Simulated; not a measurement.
# Ge2Mo: further runs on a relaxed guess, part 2 of 3

This session takes a relaxed cell of Ge2Mo and sets out to see whether it has a gap, which orbitals make up the states near it and how charge is shared, tighten the relaxation and test it by its phonons.

DFT PBE, scalar-relativistic, plane waves, PAW. Earlier steps stand in the parts before.

## (3) Relaxing to 0.001 eV/Å, on the response runs' mesh and smearing

The input, input.yaml:

```yaml
crystal:
  lattice:
    - [-1.6683769397, 1.6683769397, 4.1432660562]
    - [1.6683769397, -1.6683769397, 4.1432660562]
    - [1.6683769397, 1.6683769397, -4.1432660562]
  atoms:
    - { symbol: Ge, position: [0.6616858099, 0.6616858099, 0.0] }
    - { symbol: Ge, position: [0.3383141901, 0.3383141901, 0.0] }
    - { symbol: Mo, position: [0.0, 0.0, 0.0] }
basis:
  ecutwfc: 420
kpoints:
  mp_grid: { grid: [20, 20, 20] }
hamiltonian:
  xc: pbe
scf:
  occupations: { method: fermi_dirac, width: 0.15 }
output:
  forces: true
  stress: true
  eigenvalues: true
  write_density: true
  write_potential: true
  elf: true
  volumetric_format: npy
relax:
  adjacent_minimum: "off"
  f_tol: 0.001
  max_steps: 60
  cell: { stress_tol: 0.01 }
```

The run is started by

```console
dft run input.yaml --threads 1 --pin off --max-ram 2560MiB --backend cpu --events-out ev --progress --plain --runs-dir out
```

The program printed:

```text
Warning: RAYON_NUM_THREADS=1 ignored (pool sized by the plan → 1); use --threads N
Engine: dft, x86_64-unknown-linux-gnu
Pseudopotentials: kind: paw
Pseudopotential: Ge, paw, valence charge 14, recommended cutoff 420 eV (normal), Ge.paw
Pseudopotential: Mo, paw, valence charge 14, recommended cutoff 420 eV (normal), Mo.paw
Functional definition: PBE
  parameter kappa = 0.804
  parameter beta = 0.06672455060314922
  exchange = pbe_x(kappa = kappa, mu = beta*pi^2/3)
  correlation = pbe_c(beta = beta)
Crystal: 3 atoms, lattice volume = 46.131 Å³
Basis set: ecut = 420 eV, 897 PW (Γ), exchange–correlation on 64×64×64 points (8 copies of the dense FFT grid, shifted against one another)
Bands: 26, of which v1, the nominal top of the filled ones, is band 21 counted from 1 (20 counted from 0)
Symmetry: 16 space group operations
Space group: I4/mmm (ITA 139), of the structure as read, at distance tolerance 3.6e-5 Å
k-points: 641 of 8000
Non-local potential: Ge, projectors of the file, l = 0: 2, l = 1: 2, l = 2: 3, l = 3: 1
Non-local potential: Mo, projectors of the file, l = 0: 3, l = 1: 2, l = 2: 2, l = 3: 1
PAW form: soft (Blöchl's): semilocal exchange-correlation on the pseudo side does not see the compensation charge
PAW one-centre angular grid: Ge, 590 points (default); XC on 64 Gauss nodes
PAW one-centre angular grid: Mo, 590 points (default); XC on 64 Gauss nodes
Initial density: superposition of atomic densities (neutral atoms: chi_scale 0, normalization atom), corrected by the library's trained network
Initial wavefunctions: pseudopotential atomic-orbital guess
Functional: x = pbe(κ = 0.804, μ = 0.2195149727645171), c = pbe(β = 0.06672455060314922)
SCF iter   1: F=—  HF=-13546.434704 eV  |F-HF|=—  |Δ(HF+E_count)|=         —  Δρ=2.74e-3  dr2=1.53e-3  ethr=1.77e-3  ⟨swp⟩=5.0  Hψ=62860  notcnv=0
preconditioner: auto → Kerker (q_TF=auto, 2.686 Å⁻¹)  [metal: Δε(μ)=0.013 eV  Ē_g=19.522 eV  σ=0.150 eV  W_gap=0.02  n_scr=14 (ndim 8)  ℏωp=31.9 eV  f_vac=0.000  D(μ)=0.80/eV (n_scr^D=2)]
SCF iter   2: F=—  HF=-13546.436349 eV  |F-HF|=—  |Δ(HF+E_count)|=   1.64e-3  Δρ=1.59e-3  dr2=5.92e-4  ethr=3.65e-6  ⟨swp⟩=2.0  Hψ=26236  notcnv=0
SCF iter   3: F=—  HF=-13546.436582 eV  |F-HF|=—  |Δ(HF+E_count)|=   2.32e-4  Δρ=2.57e-4  dr2=5.50e-5  ethr=1.41e-6  ⟨swp⟩=2.8  Hψ=29187  notcnv=0
SCF iter   4: F=—  HF=-13546.436575 eV  |F-HF|=—  |Δ(HF+E_count)|=   6.63e-6  Δρ=1.20e-4  dr2=6.39e-6  ethr=1.31e-7  ⟨swp⟩=2.0  Hψ=27131  notcnv=0
SCF iter   5: F=—  HF=-13546.436575 eV  |F-HF|=—  |Δ(HF+E_count)|=   3.97e-7  Δρ=3.34e-5  dr2=3.41e-7  ethr=1.52e-8  ⟨swp⟩=3.0  Hψ=30483  notcnv=0
SCF iter   6: F=-13546.436575 eV  HF=-13546.436575 eV  |F-HF|=1.36e-9  |Δ(HF+E_count)|=   1.27e-8  Δρ=8.10e-6  dr2=1.89e-8  ethr=2.38e-10  ⟨swp⟩=7.6  Hψ=94446  notcnv=0
SCF 1 converged in 6 iterations: F = -13546.436575 eV  dr2 = 1.89e-8
relax step   1: F+E_penalty+E_count = -13546.43657459 eV  Δ(F+E_penalty+E_count) = +0.000e0 eV  max|allowed force component| = 3.553e-2 eV/Å  Δτ_max = 0.0000 Å  P = +0.279 GPa  Ω = 46.131 Å³  (6 SCF iters, dr2 threshold 1.00e-7 eV, accepted)
Crystal: 3 atoms, lattice volume = 46.227 Å³
Initial density: handed on by an earlier stage of this run
Initial wavefunctions: those handed on with the density
iter 1 solved again at ethr=1.24e-7 eV; its pass at ethr=3.10e-3 eV (dr2=5.21e-5 eV) is discarded
SCF iter   1: F=—  HF=-13546.436778 eV  |F-HF|=—  |Δ(HF+E_count)|=         —  Δρ=4.81e-4  dr2=9.14e-5  ethr=1.24e-7  ⟨swp⟩=3.0  Hψ=91100  notcnv=0
preconditioner: auto → Kerker (q_TF=auto, 2.685 Å⁻¹)  [metal: Δε(μ)=0.002 eV  Ē_g=19.512 eV  σ=0.150 eV  W_gap=0.00  n_scr=14 (ndim 8)  ℏωp=31.8 eV  f_vac=0.000  D(μ)=0.83/eV (n_scr^D=2)]
SCF iter   2: F=—  HF=-13546.436777 eV  |F-HF|=—  |Δ(HF+E_count)|=   1.51e-6  Δρ=2.76e-4  dr2=3.55e-5  ethr=1.24e-7  ⟨swp⟩=1.0  Hψ=16686  notcnv=0
SCF iter   3: F=—  HF=-13546.436767 eV  |F-HF|=—  |Δ(HF+E_count)|=   1.00e-5  Δρ=4.44e-5  dr2=1.56e-6  ethr=8.44e-8  ⟨swp⟩=2.0  Hψ=20325  notcnv=0
SCF iter   4: F=-13546.436766 eV  HF=-13546.436766 eV  |F-HF|=1.27e-7  |Δ(HF+E_count)|=   3.10e-7  Δρ=1.80e-5  dr2=1.75e-7  ethr=7.14e-10  ⟨swp⟩=9.0  Hψ=112794  notcnv=0
SCF 2 converged in 4 iterations: F = -13546.436766 eV  dr2 = 1.75e-7
relax step   2: F+E_penalty+E_count = -13546.43676622 eV  Δ(F+E_penalty+E_count) = -1.916e-4 eV  max|allowed force component| = 1.945e-2 eV/Å  Δτ_max = 0.0018 Å  P = -0.113 GPa  Ω = 46.227 Å³  energy of the carried Pulay correction = -2.687e-5 eV  (4 SCF iters, dr2 threshold 3.00e-7 eV, accepted)
Crystal: 3 atoms, lattice volume = 46.202 Å³
iter 1 solved again at ethr=1.66e-8 eV; its pass at ethr=3.10e-3 eV (dr2=6.99e-6 eV) is discarded
SCF iter   1: F=—  HF=-13546.436867 eV  |F-HF|=—  |Δ(HF+E_count)|=         —  Δρ=1.80e-4  dr2=1.21e-5  ethr=1.66e-8  ⟨swp⟩=3.0  Hψ=89266  notcnv=0
preconditioner: auto → Kerker (q_TF=auto, 2.685 Å⁻¹)  [metal: Δε(μ)=0.005 eV  Ē_g=19.517 eV  σ=0.150 eV  W_gap=0.01  n_scr=14 (ndim 8)  ℏωp=31.9 eV  f_vac=0.000  D(μ)=0.82/eV (n_scr^D=2)]
SCF iter   2: F=—  HF=-13546.436879 eV  |F-HF|=—  |Δ(HF+E_count)|=   1.18e-5  Δρ=1.01e-4  dr2=4.36e-6  ethr=1.66e-8  ⟨swp⟩=1.1  Hψ=16715  notcnv=0
SCF iter   3: F=—  HF=-13546.436878 eV  |F-HF|=—  |Δ(HF+E_count)|=   1.19e-6  Δρ=1.86e-5  dr2=3.15e-7  ethr=1.04e-8  ⟨swp⟩=2.0  Hψ=20298  notcnv=0
SCF iter   4: F=-13546.436878 eV  HF=-13546.436878 eV  |F-HF|=2.04e-8  |Δ(HF+E_count)|=   7.02e-8  Δρ=8.11e-6  dr2=2.98e-8  ethr=7.14e-10  ⟨swp⟩=7.5  Hψ=93555  notcnv=0
SCF 3 converged in 4 iterations: F = -13546.436878 eV  dr2 = 2.98e-8
relax step   3: F+E_penalty+E_count = -13546.43687796 eV  Δ(F+E_penalty+E_count) = -1.117e-4 eV  max|allowed force component| = 2.534e-4 eV/Å  Δτ_max = 0.0006 Å  P = -0.008 GPa  Ω = 46.202 Å³  energy of the carried Pulay correction = -1.986e-5 eV  (4 SCF iters, dr2 threshold 3.00e-7 eV, accepted)
Initial wavefunctions: pseudopotential atomic-orbital guess (no wavefunctions were taken with the density)
iter 1 solved again at ethr=1.55e-8 eV; its pass at ethr=3.10e-3 eV (dr2=6.50e-6 eV) is discarded
SCF iter   1: F=—  HF=-13546.436622 eV  |F-HF|=—  |Δ(HF+E_count)|=         —  Δρ=4.67e-4  dr2=2.10e-6  ethr=1.55e-8  ⟨swp⟩=3.1  Hψ=111475  notcnv=0
preconditioner: auto → Kerker (q_TF=auto, 2.685 Å⁻¹)  [metal: Δε(μ)=0.001 eV  Ē_g=19.516 eV  σ=0.150 eV  W_gap=0.00  n_scr=14 (ndim 8)  ℏωp=31.9 eV  f_vac=0.000  D(μ)=0.82/eV (n_scr^D=2)]
SCF iter   2: F=—  HF=-13546.436828 eV  |F-HF|=—  |Δ(HF+E_count)|=   2.06e-4  Δρ=2.37e-4  dr2=5.48e-7  ethr=5.00e-9  ⟨swp⟩=1.0  Hψ=16666  notcnv=0
SCF iter   3: F=—  HF=-13546.436895 eV  |F-HF|=—  |Δ(HF+E_count)|=   6.67e-5  Δρ=4.64e-6  dr2=1.10e-8  ethr=1.31e-9  ⟨swp⟩=1.0  Hψ=16666  notcnv=0
SCF iter   4: F=—  HF=-13546.436895 eV  |F-HF|=—  |Δ(HF+E_count)|=   2.59e-9  Δρ=1.23e-6  dr2=1.04e-9  ethr=2.63e-11  ⟨swp⟩=2.0  Hψ=27571  notcnv=0
SCF iter   5: F=—  HF=-13546.436895 eV  |F-HF|=—  |Δ(HF+E_count)|=  5.64e-11  Δρ=4.35e-7  dr2=2.00e-10  ethr=2.47e-12  ⟨swp⟩=2.0  Hψ=20750  notcnv=0
SCF iter   6: F=—  HF=-13546.436895 eV  |F-HF|=—  |Δ(HF+E_count)|=  4.18e-11  Δρ=1.26e-7  dr2=1.33e-11  ethr=1.00e-12  ⟨swp⟩=2.1  Hψ=27611  notcnv=0
SCF iter   7: F=-13546.436895 eV  HF=-13546.436895 eV  |F-HF|=3.64e-12  |Δ(HF+E_count)|=  5.46e-12  Δρ=4.15e-8  dr2=9.88e-13  ethr=1.00e-12  ⟨swp⟩=4.0  Hψ=65842  notcnv=0
SCF 4 converged in 7 iterations: F = -13546.436895 eV  dr2 = 9.88e-13
relax step   4: F+E_penalty+E_count = -13546.43689516 eV  Δ(F+E_penalty+E_count) = -1.720e-5 eV  max|allowed force component| = 2.651e-4 eV/Å  Δτ_max = 0.0000 Å  P = -0.008 GPa  Ω = 46.202 Å³  stress off target by 8.89e-3 GPa  SCF on the basis re-selected at this cell (its energy is not comparable with the rows above)  (7 SCF iters)
basis re-selected at this cell: Δ(F+E_penalty+E_count) = -1.720e-5 eV, ΔP = +0.000 GPa vs the last step (what re-selecting the basis moved, of the pressure what is left beyond the Pulay correction that the steps carried, after the strain that the cell walked since its last selection, with what the two solves' SCF thresholds leave and, on support functions, any second-order correction that the steps lacked; it is no measure of the basis error at this ecutwfc). This SCF's stress stands 8.89e-3 GPa from its target on what of the cell is left free (relax.cell.stress_tol is 1.00e-2 GPa) and its largest allowed force component is 2.65e-4 eV/Å (relax.f_tol is 1.00e-3 eV/Å): within both
SCF converged after 7 iterations
Free energy (F): -13546.436895 eV
Harris-Foulkes:  -13546.436895 eV  (|F-HF|=3.64e-12)
Internal energy: -13546.374659 eV  (E = F + TS)
E sigma→0 (E₀):  -13546.405777 eV
Entropy (-TS):   -0.062236 eV (-20.745 meV/atom)
Fermi energy:    16.564864 eV
--- Per-component energies (eV) ---
  E_band       = -192.250236
  E_kinetic    = 666.974387
  E_local      = -4710.688925  (includes V_loc(G=0)·N_el)
  E_nonlocal   = 980.819465
  E_hartree    = 2000.907319
  E_xc         = -336.507332
  E_vxc        = -360.930362  (∫ρ·V_xc dr)
  E_paw        = -7241.576571  (= ΣΔE_a)
  E_vpaw       = -770.240128  (= ΣTr[D̂ρ^β])
  E_aug_tail   = 0.000672  (compensation charges beyond the density's cutoff)
  E_ewald      = -4906.303673
  E_smearing   = -0.062236  (= −TS)
  E_closure    = 0.000000  (closes the sum)
  Σ components = -13546.436895   (vs F -13546.436895, Δ=0.00e0)
--- Forces (eV/Å), atoms counted from 1 ---
  atom   1  Ge     0.00000000     0.00000000    -0.00026515
  atom   2  Ge     0.00000000     0.00000000     0.00026515
  atom   3  Mo    -0.00000000     0.00000000     0.00000000
  max |Σ_I F_I| component: 9.71e-17 eV/Å
--- Stress (GPa, compression-positive) ---
       -0.007144       0.000000       0.000000
        0.000000      -0.007144       0.000000
        0.000000       0.000000      -0.008887
  P = ⅓ Tr σ = -0.0077 GPa (-0.077 kbar)
--- Band table (eV; the first three rows and the last of 641) ---
  k-point 0: bands = ["-44.3042", "-18.4135", "-18.3716", "-18.3716", "-8.0893", "-8.0885", "-8.0669", "-8.0482", "-8.0482", "-8.0170", "-8.0078", "-8.0061", "-8.0061", "-7.9659", "3.2452", "10.7973", "11.8054", "14.0430", "14.3496", "14.3496", "16.9712", "19.2963", "19.9798", "20.1944", "20.1944", "21.2990"]
  k-point 1: bands = ["-44.3037", "-18.4127", "-18.3754", "-18.3750", "-8.0900", "-8.0869", "-8.0677", "-8.0494", "-8.0480", "-8.0153", "-8.0118", "-8.0071", "-8.0016", "-7.9653", "3.3165", "10.8618", "11.6744", "14.0570", "14.2039", "14.5470", "16.7320", "18.9184", "19.7608", "20.2078", "20.3261", "20.9054"]
  k-point 2: bands = ["-44.3023", "-18.4103", "-18.3864", "-18.3848", "-8.0933", "-8.0826", "-8.0689", "-8.0522", "-8.0471", "-8.0155", "-8.0110", "-8.0098", "-7.9964", "-7.9632", "3.5282", "11.0435", "11.3825", "13.8151", "14.1019", "15.0033", "16.0925", "18.2705", "19.5662", "20.2305", "20.3941", "20.5472"]
  k-point 640: bands = ["-44.3040", "-18.4229", "-18.3716", "-18.3716", "-8.1419", "-8.0975", "-8.0874", "-8.0874", "-8.0819", "-7.9993", "-7.9732", "-7.9692", "-7.9692", "-7.9516", "4.8978", "6.3529", "13.8375", "15.1031", "16.0529", "16.0529", "16.2707", "16.2707", "17.0000", "19.3466", "20.6621", "23.7891"]
--- Relaxed structure (3 steps of the walk, 3 accepted, 1 SCFs on fresh bases) ---
  F+E_penalty+E_count = -13546.43689516 eV   max|allowed force component| = 2.651e-4 eV/Å   (the final SCF, on the basis selected at the relaxed cell)
  cell:  # Å, volume = 46.2021 Å³
    - [-1.6676115511567002, 1.6676115511567002, 4.153473938300007]
    - [1.6676115511567002, -1.6676115511567002, 4.153473938300007]
    - [1.6676115511567002, 1.6676115511567002, -4.153473938300007]
  atoms:
    - { symbol: Ge, position: [0.6618287245714067, 0.6618287245714067, 2.860302811799953e-35] }
    - { symbol: Ge, position: [0.3381712754285934, 0.3381712754285934, 6.789844430139827e-36] }
    - { symbol: Mo, position: [-1.3083907209664938e-20, -1.3083907209664987e-20, -3.4871696169067925e-35] }
```

Run time: 3.4 min. Hardware: 1 thread of AMD EPYC 7R43 (Zen 3), shared host; peak memory 0.91 GiB.

The steps of the relaxation:

| step | E - E(step 1) (eV/cell) | largest force component (eV/Å) | pressure (GPa) | volume (Å³) |
| --- | --- | --- | --- | --- |
| 1 | 0.0000 | 0.0355 | 0.28 | 46.13 |
| 2 | -0.0002 | 0.0195 | -0.11 | 46.23 |
| 3 | -0.0003 | 0.0003 | -0.01 | 46.20 |
| 4 | -0.0003 | 0.0003 | -0.01 | 46.20 |

Step 1 is the start. Step 4 repeats the geometry before it on a plane-wave basis chosen anew for that cell, so its energy need not be comparable with the rows above.

Lengths and angles in the start's conventional setting:

|  | before | after | change |
| --- | --- | --- | --- |
| a (Å) | 3.337 | 3.335 | 0.0 % |
| b (Å) | 3.337 | 3.335 | 0.0 % |
| c (Å) | 8.287 | 8.307 | +0.2 % |
| volume (Å³/atom) | 15.38 | 15.40 | +0.2 % |
| shortest distance (Å) | 2.680 | 2.689 | +0.3 % |
| space group (0.01 Å) | I4/mmm | I4/mmm | same |

Forces and stress were held to the start's 16 operations: a distortion of lower symmetry was not tested.

Axes a, b and c in the maps are those of this run's conventional cell (a, b, c = 3.335, 3.335, 8.307 Å).

Density in a lattice plane of the grid's cell (edges 3.34 and 8.31 Å, at 0.000 of the third edge), which holds Ge and Mo.

Ten even steps from ' ' (0.11 e/Å³) to '@' (46.23 e/Å³):
```
..                  
                    
                    
                    
                    
==..              ..
@@--              --
..                  
                    
                    
                    
..                  
@@--              --
==..              ..
                    
                    
                    
                    
..                  
....              ..
```
Columns run along the first of these edges and rows up along the second, over one cell in 10 and 20 even steps from the bottom left corner. Atoms in the plane (fractional): Ge at (0.00, 0.66), Ge at (0.00, 0.34), Mo at (0.00, 0.00).

ELF in the same plane.

Ten even steps from ' ' (0.04) to '@' (0.72):
```
@@@@##::::==::::##@@
**++--::--==--::::++
::------------------
****++--......--++**
====++--..  ..--++==
  ..--==::..::==--..
    --++==--==++--  
..::==**++==++**==::
====++**++==++**++==
====================
====++**++==++**++==
..::==**++==++**==::
    --++==--==++--  
  ..--==::..::==--..
====++--..  ..--++==
****++--......--++**
::------------------
**++::::--==--::--++
@@@@##::::==::::##@@
::%%%%::::==::::%%%%
```
Columns run along the first of these edges and rows up along the second, over one cell in 10 and 20 even steps from the bottom left corner. Atoms in the plane (fractional): Ge at (0.00, 0.66), Ge at (0.00, 0.34), Mo at (0.00, 0.00).

Both are smooth fields of the valence electrons: close to the nuclei they are not physical.

The highest ELF values outside the cores: 0.53 on the Ge–Mo line, 1.2 Å from Ge; 0.50 beside Ge, off the lines to its neighbours, 1.3 Å from Ge.

[end of part 2 of 3]
